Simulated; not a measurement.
# C₄H₁₂AgPS: a spread of methods and bases, part 2 of 2

Gaussian basis; the settings change from run to run. The steps go on from the part before.

## Step 6: SPW92/ANO-RCC-VTZP

Options: charge -1, multiplicity 2.

Contents of in.yaml:

```yaml
crystal:
  periodic: [false, false, false]
  atoms:
    - {symbol: C, position_ang: [-2.618113, 3.554543, 0.604899]}
    - {symbol: S, position_ang: [-0.913965, 3.446943, 1.236411]}
    - {symbol: Ag, position_ang: [-0.170064, 1.353536, 0.569461]}
    - {symbol: P, position_ang: [0.675039, -0.742300, -0.067699]}
    - {symbol: C, position_ang: [2.435351, -0.757665, -0.529051]}
    - {symbol: C, position_ang: [-0.135495, -1.493019, -1.513965]}
    - {symbol: C, position_ang: [0.569081, -2.055173, 1.188203]}
    - {symbol: H, position_ang: [-3.260842, 2.785544, 1.034818]}
    - {symbol: H, position_ang: [-3.014643, 4.529678, 0.894243]}
    - {symbol: H, position_ang: [-2.654719, 3.482312, -0.482642]}
    - {symbol: H, position_ang: [2.761799, -1.759849, -0.818137]}
    - {symbol: H, position_ang: [2.597730, -0.070425, -1.360705]}
    - {symbol: H, position_ang: [3.034692, -0.413017, 0.315061]}
    - {symbol: H, position_ang: [-0.039716, -0.824585, -2.370905]}
    - {symbol: H, position_ang: [0.307999, -2.461281, -1.759426]}
    - {symbol: H, position_ang: [-1.198330, -1.626391, -1.306320]}
    - {symbol: H, position_ang: [1.115988, -1.747472, 2.080768]}
    - {symbol: H, position_ang: [0.982952, -2.996149, 0.816866]}
    - {symbol: H, position_ang: [-0.474745, -2.205221, 1.468141]}
basis:
  gaussian: {orbitals: ANO-RCC-VTZP}
total_charge: -1
magnetization: {spin_polarized: true, initial_magnetization: 1}
hamiltonian: {xc: {name: SPW92}}
output: {forces: true}
```

Started as:

```bash
$ dft run in.yaml --threads 4 --pin off --events-out ev --progress --plain --max-ram 41984MiB --backend cuda --devices 0, --max-vram 37GiB
```

The log of the run, cut to the lines that bear on the results:

```text
Functional definition: SPW92
  name "SPW92"
  cite "Dirac, Proc. Camb. Phil. Soc. 26, 376 (1930) doi:10.1017/S0305004100016108"
  cite "Slater, Phys. Rev. 81, 385 (1951) doi:10.1103/PhysRev.81.385"
  cite "Perdew & Wang, Phys. Rev. B 45, 13244 (1992) doi:10.1103/PhysRevB.45.13244"
[...]
2831 factors; their error is unknown
[...]
mean field -168901.42503314 eV, -6207.0128844700 hartree, gradient 7.4e-6 eV, S^2 0.750204; 10 other end points of the search recorded, 0 dependent functions left out
[...]
reference -168901.42509847 eV, -6207.0128868710 hartree; 58, 57 occupied and 366, 367 virtual orbitals, 2831 factors
Total energy: -168901.42509847 eV, -6207.0128868710 hartree
Relativity: scalar
Atom 0 at    -2.618113     3.554543     0.604899 Å, force     0.292873    -0.028506     0.103892 eV/Å
[...]
Atom 9 at    -2.654719     3.482312    -0.482642 Å, force     0.010546    -0.074512    -0.304436 eV/Å
Atom 10 at     2.761799    -1.759849    -0.818137 Å, force     0.047694    -0.174810    -0.080150 eV/Å
Atom 11 at     2.597730    -0.070425    -1.360705 Å, force    -0.005923     0.207920    -0.311281 eV/Å
Atom 12 at     3.034692    -0.413017     0.315061 Å, force     0.174337     0.092047     0.325819 eV/Å
Atom 13 at    -0.039716    -0.824585    -2.370905 Å, force     0.039347     0.286524    -0.346075 eV/Å
Atom 14 at     0.307999    -2.461281    -1.759426 Å, force     0.225992    -0.394304    -0.032996 eV/Å
Atom 15 at    -1.198330    -1.626391    -1.306320 Å, force    -0.385885    -0.030602     0.113516 eV/Å
Atom 16 at     1.115988    -1.747472     2.080768 Å, force     0.241675     0.120801     0.333339 eV/Å
Atom 17 at     0.982952    -2.996149     0.816866 Å, force     0.076875    -0.228523    -0.148534 eV/Å
Atom 18 at    -0.474745    -2.205221     1.468141 Å, force    -0.374536    -0.045529     0.024493 eV/Å
Dipole moment:     0.424195     0.505204     0.382365 e Å
```

Wall time 28 s (1 × H100 (card shared with other runs) with 4 threads of AMD EPYC 7R13, shared host); peak host memory 1.6 GiB.

Largest force 0.579 eV/Å, ⟨S²⟩ 0.750.

## Step 7: r2SCAN50/def2-mTZVP

Set apart from the defaults: multiplicity 3, restricted open-shell orbitals, D3(BJ) with three-body dispersion.

in.yaml, as its differences from that of step 6:

```diff
@@ -23,6 +23,4 @@
 basis:
-  gaussian: {orbitals: ANO-RCC-VTZP}
-total_charge: -1
-magnetization: {spin_polarized: true, initial_magnetization: 1}
-hamiltonian: {xc: {name: SPW92}}
-output: {forces: true}
+  gaussian: {orbitals: def2-mTZVP}
+magnetization: {spin_polarized: false, initial_magnetization: 2}
+hamiltonian: {xc: {name: r2SCAN50}, dispersion: d3bjatm}
```

Started as:

```bash
$ dft run in.yaml --threads 4 --pin off --events-out ev --progress --plain --max-ram 41984MiB --backend cpu
```

The log of the run, cut to the lines that bear on the results:

```text
Functional definition: r2SCAN50
  name "r2SCAN50"
  cite "Bursch, Neugebauer, Ehlert & Grimme, J. Chem. Phys. 156, 134105 (2022) doi:10.1063/5.0086040"
  cite "Furness, Kaplan, Ning, Perdew & Sun, J. Phys. Chem. Lett. 11, 8208 (2020) doi:10.1021/acs.jpclett.0c02405"
  cite "Furness, Kaplan, Ning, Perdew & Sun, J. Phys. Chem. Lett. 11, 9248 (2020) doi:10.1021/acs.jpclett.0c03077"
  parent r2scan
[...]
1887 factors; integrals over basis functions are off by at most 1.2e-3 eV
[...]
mean field -28461.44308030 eV, -1045.9387413419 hartree, gradient 4.7e-6 eV, S^2 2.000000; 6 other end points of the search recorded, 0 dependent functions left out
reference -28461.44309623 eV, -1045.9387419273 hartree; 44, 42 occupied and 145, 147 virtual orbitals, 1887 factors
Total energy: -28461.65790725 eV, -1045.9466360868 hartree
```

It took 37 s on 4 threads of AMD EPYC 7R13, shared host; peak memory 1.1 GiB.

## Step 8: B3LYP/def2-TZVPD

Options: charge -1, multiplicity 2.

in.yaml, as its differences from that of step 7:

```diff
@@ -23,4 +23,5 @@
 basis:
-  gaussian: {orbitals: def2-mTZVP}
-magnetization: {spin_polarized: false, initial_magnetization: 2}
-hamiltonian: {xc: {name: r2SCAN50}, dispersion: d3bjatm}
+  gaussian: {orbitals: def2-TZVPD}
+total_charge: -1
+magnetization: {spin_polarized: true, initial_magnetization: 1}
+hamiltonian: {xc: {name: B3LYP}}
```

Started as:

```bash
$ dft run in.yaml --threads 4 --pin off --events-out ev --progress --plain --max-ram 41984MiB --backend cuda --devices 0, --max-vram 37GiB
```

The log of the run, cut to the lines that bear on the results:

```text
Functional definition: B3LYP
  name "B3LYP"
  cite "Stephens, Devlin, Chabalowski & Frisch, J. Phys. Chem. 98, 11623 (1994) doi:10.1021/j100096a001"
  cite "Becke, Phys. Rev. A 38, 3098 (1988) doi:10.1103/PhysRevA.38.3098"
  cite "Lee, Yang & Parr, Phys. Rev. B 37, 785 (1988) doi:10.1103/PhysRevB.37.785"
  cite "Vosko, Wilk & Nusair, Can. J. Phys. 58, 1200 (1980) doi:10.1139/p80-159"
[...]
2240 factors; their error is unknown
[...]
mean field -28474.51627902 eV, -1046.4191725336 hartree, gradient 7.0e-6 eV, S^2 0.750254; 10 other end points of the search recorded, 0 dependent functions left out
reference -28474.51664033 eV, -1046.4191858117 hartree; 44, 43 occupied and 341, 342 virtual orbitals, 2240 factors
Total energy: -28474.51664033 eV, -1046.4191858117 hartree
```

Wall time 35 s (1 × H100 (card shared with other runs) with 4 threads of AMD EPYC 7R13, shared host); peak host memory 1.1 GiB.

⟨S²⟩ 0.750.

## Step 9: PBE/def2-SVPD

in.yaml, as its differences from that of step 8:

```diff
@@ -23,5 +23,4 @@
 basis:
-  gaussian: {orbitals: def2-TZVPD}
-total_charge: -1
-magnetization: {spin_polarized: true, initial_magnetization: 1}
-hamiltonian: {xc: {name: B3LYP}}
+  gaussian: {orbitals: def2-SVPD}
+hamiltonian: {xc: {name: PBE}}
+output: {forces: true}
```

Started as:

```bash
$ dft run in.yaml --threads 4 --pin off --events-out ev --progress --plain --max-ram 41984MiB --backend cpu
```

The log of the run, cut to the lines that bear on the results:

```text
Functional definition: PBE
  name "PBE"
  cite "Perdew, Burke & Ernzerhof, Phys. Rev. Lett. 77, 3865 (1996) doi:10.1103/PhysRevLett.77.3865"
  parent pbe
[...]
2227 factors; their error is unknown
[...]
mean field -28444.88438047 eV, -1045.3302203470 hartree, gradient 4.0e-5 eV, S^2 0.000000; 0 other end points of the search recorded, 0 dependent functions left out
[...]
reference -28444.88445447 eV, -1045.3302230665 hartree; 43, 43 occupied and 218, 218 virtual orbitals, 2227 factors
Total energy: -28444.88445447 eV, -1045.3302230665 hartree
Atom 0 at    -2.618113     3.554543     0.604899 Å, force     0.103520    -0.027636     0.028357 eV/Å
Atom 1 at    -0.913965     3.446943     1.236411 Å, force     0.388146     0.197308     0.246091 eV/Å
Atom 2 at    -0.170064     1.353536     0.569461 Å, force     0.015853    -0.060179    -0.022315 eV/Å
[...]
Atom 9 at    -2.654719     3.482312    -0.482642 Å, force    -0.050019    -0.026323    -0.531486 eV/Å
Atom 10 at     2.761799    -1.759849    -0.818137 Å, force     0.160762    -0.460780    -0.134691 eV/Å
Atom 11 at     2.597730    -0.070425    -1.360705 Å, force     0.093373     0.306686    -0.379470 eV/Å
Atom 12 at     3.034692    -0.413017     0.315061 Å, force     0.289943     0.151867     0.373196 eV/Å
Atom 13 at    -0.039716    -0.824585    -2.370905 Å, force     0.035083     0.290169    -0.401945 eV/Å
Atom 14 at     0.307999    -2.461281    -1.759426 Å, force     0.199183    -0.448337    -0.118824 eV/Å
Atom 15 at    -1.198330    -1.626391    -1.306320 Å, force    -0.485812    -0.070740     0.075448 eV/Å
Atom 16 at     1.115988    -1.747472     2.080768 Å, force     0.244890     0.122309     0.413897 eV/Å
Atom 17 at     0.982952    -2.996149     0.816866 Å, force     0.189975    -0.442412    -0.161662 eV/Å
Atom 18 at    -0.474745    -2.205221     1.468141 Å, force    -0.468607    -0.082935     0.139738 eV/Å
Dipole moment:     0.433595    -1.617901    -0.580141 e Å
```

Run time: 4.2 s. Hardware: 4 threads of AMD EPYC 7R13, shared host; peak memory 0.49 GiB.

Largest force 0.535 eV/Å, dipole 8.51 D.

## Step 10: r2SCAN50/def2-mTZVP

Options: D3(BJ) dispersion.

in.yaml, as its differences from that of step 9:

```diff
@@ -23,4 +23,3 @@
 basis:
-  gaussian: {orbitals: def2-SVPD}
-hamiltonian: {xc: {name: PBE}}
-output: {forces: true}
+  gaussian: {orbitals: def2-mTZVP}
+hamiltonian: {xc: {name: r2SCAN50}, dispersion: d3bj}
```

Same command.

The log of the run, cut to the lines that bear on the results:

```text
Warning: the engine holds no damping parameters fitted to this dispersion correction and functional, so the run takes those fitted to r2scan50 beside the three-body term, which d3bj leaves out (hamiltonian.dispersion, under Limitations)
Functional definition: r2SCAN50
  name "r2SCAN50"
  cite "Bursch, Neugebauer, Ehlert & Grimme, J. Chem. Phys. 156, 134105 (2022) doi:10.1063/5.0086040"
  cite "Furness, Kaplan, Ning, Perdew & Sun, J. Phys. Chem. Lett. 11, 8208 (2020) doi:10.1021/acs.jpclett.0c02405"
  cite "Furness, Kaplan, Ning, Perdew & Sun, J. Phys. Chem. Lett. 11, 9248 (2020) doi:10.1021/acs.jpclett.0c03077"
  parent r2scan
[...]
1887 factors; integrals over basis functions are off by at most 1.2e-3 eV
[...]
mean field -28465.22154973 eV, -1046.0775975324 hartree, gradient 4.6e-5 eV, S^2 0.000000; 0 other end points of the search recorded, 0 dependent functions left out
reference -28465.22156158 eV, -1046.0775979678 hartree; 43, 43 occupied and 146, 146 virtual orbitals, 1887 factors
Total energy: -28465.43757957 eV, -1046.0855364826 hartree
```

Wall time 6 s (4 threads of AMD EPYC 7R13, shared host); peak memory 0.71 GiB.

## Step 11: All runs side by side

| level | charge | multiplicity | geometry | functions | energy (eV) | time |
| --- | --- | --- | --- | --- | --- | --- |
| wB97X-V/def2-mTZVPP | 0 | 1 | shaken | 223 | -28466.256 | 15 s |
| PBE-QIDH/def2-TZVPP | 0 | 1 | relaxed | 432 | -28452.926 | 12 s |
| rPW86-PBE/def2-SVP | 0 | 1 | relaxed | 183 | -28493.546 | 4.7 s |
| BLYP/def2-SVP | 0 | 1 | shaken | 183 | -28454.269 | 2.8 s |
| SPW92/ANO-RCC-VTZP | -1 | 2 | relaxed | 424 | -168901.425 | 28 s |
| r2SCAN50/def2-mTZVP | 0 | 3 | relaxed | 189 | -28461.658 | 37 s |
| B3LYP/def2-TZVPD | -1 | 2 | relaxed | 385 | -28474.517 | 35 s |
| PBE/def2-SVPD | 0 | 1 | relaxed | 261 | -28444.884 | 4.2 s |
| r2SCAN50/def2-mTZVP | 0 | 1 | relaxed | 189 | -28465.438 | 6 s |

## Step 12: Outcome

What follows sums up all 2 parts.

| quantity | value |
| --- | --- |
| runs | 9 |
| quickest | BLYP/def2-SVP, 2.8 s |
| slowest | r2SCAN50/def2-mTZVP, 37 s |
| spread of total energies, same state and geometry | 48.7 eV |
| dipole, same state and geometry | 8.51 to 9.05 D |

In words: r2SCAN50/def2-mTZVP took 13 times as long as BLYP/def2-SVP. The jobs differ in tasks and options as well as level. The totals spread over 49 eV; they can't be compared across methods or bases. At the PBE0-D4/def2-TZVP geometry and in the same state, the sound runs without point charges leave forces up to 0.53 eV/Å (PBE/def2-SVPD), against 3.7 eV/Å where the atoms were moved.
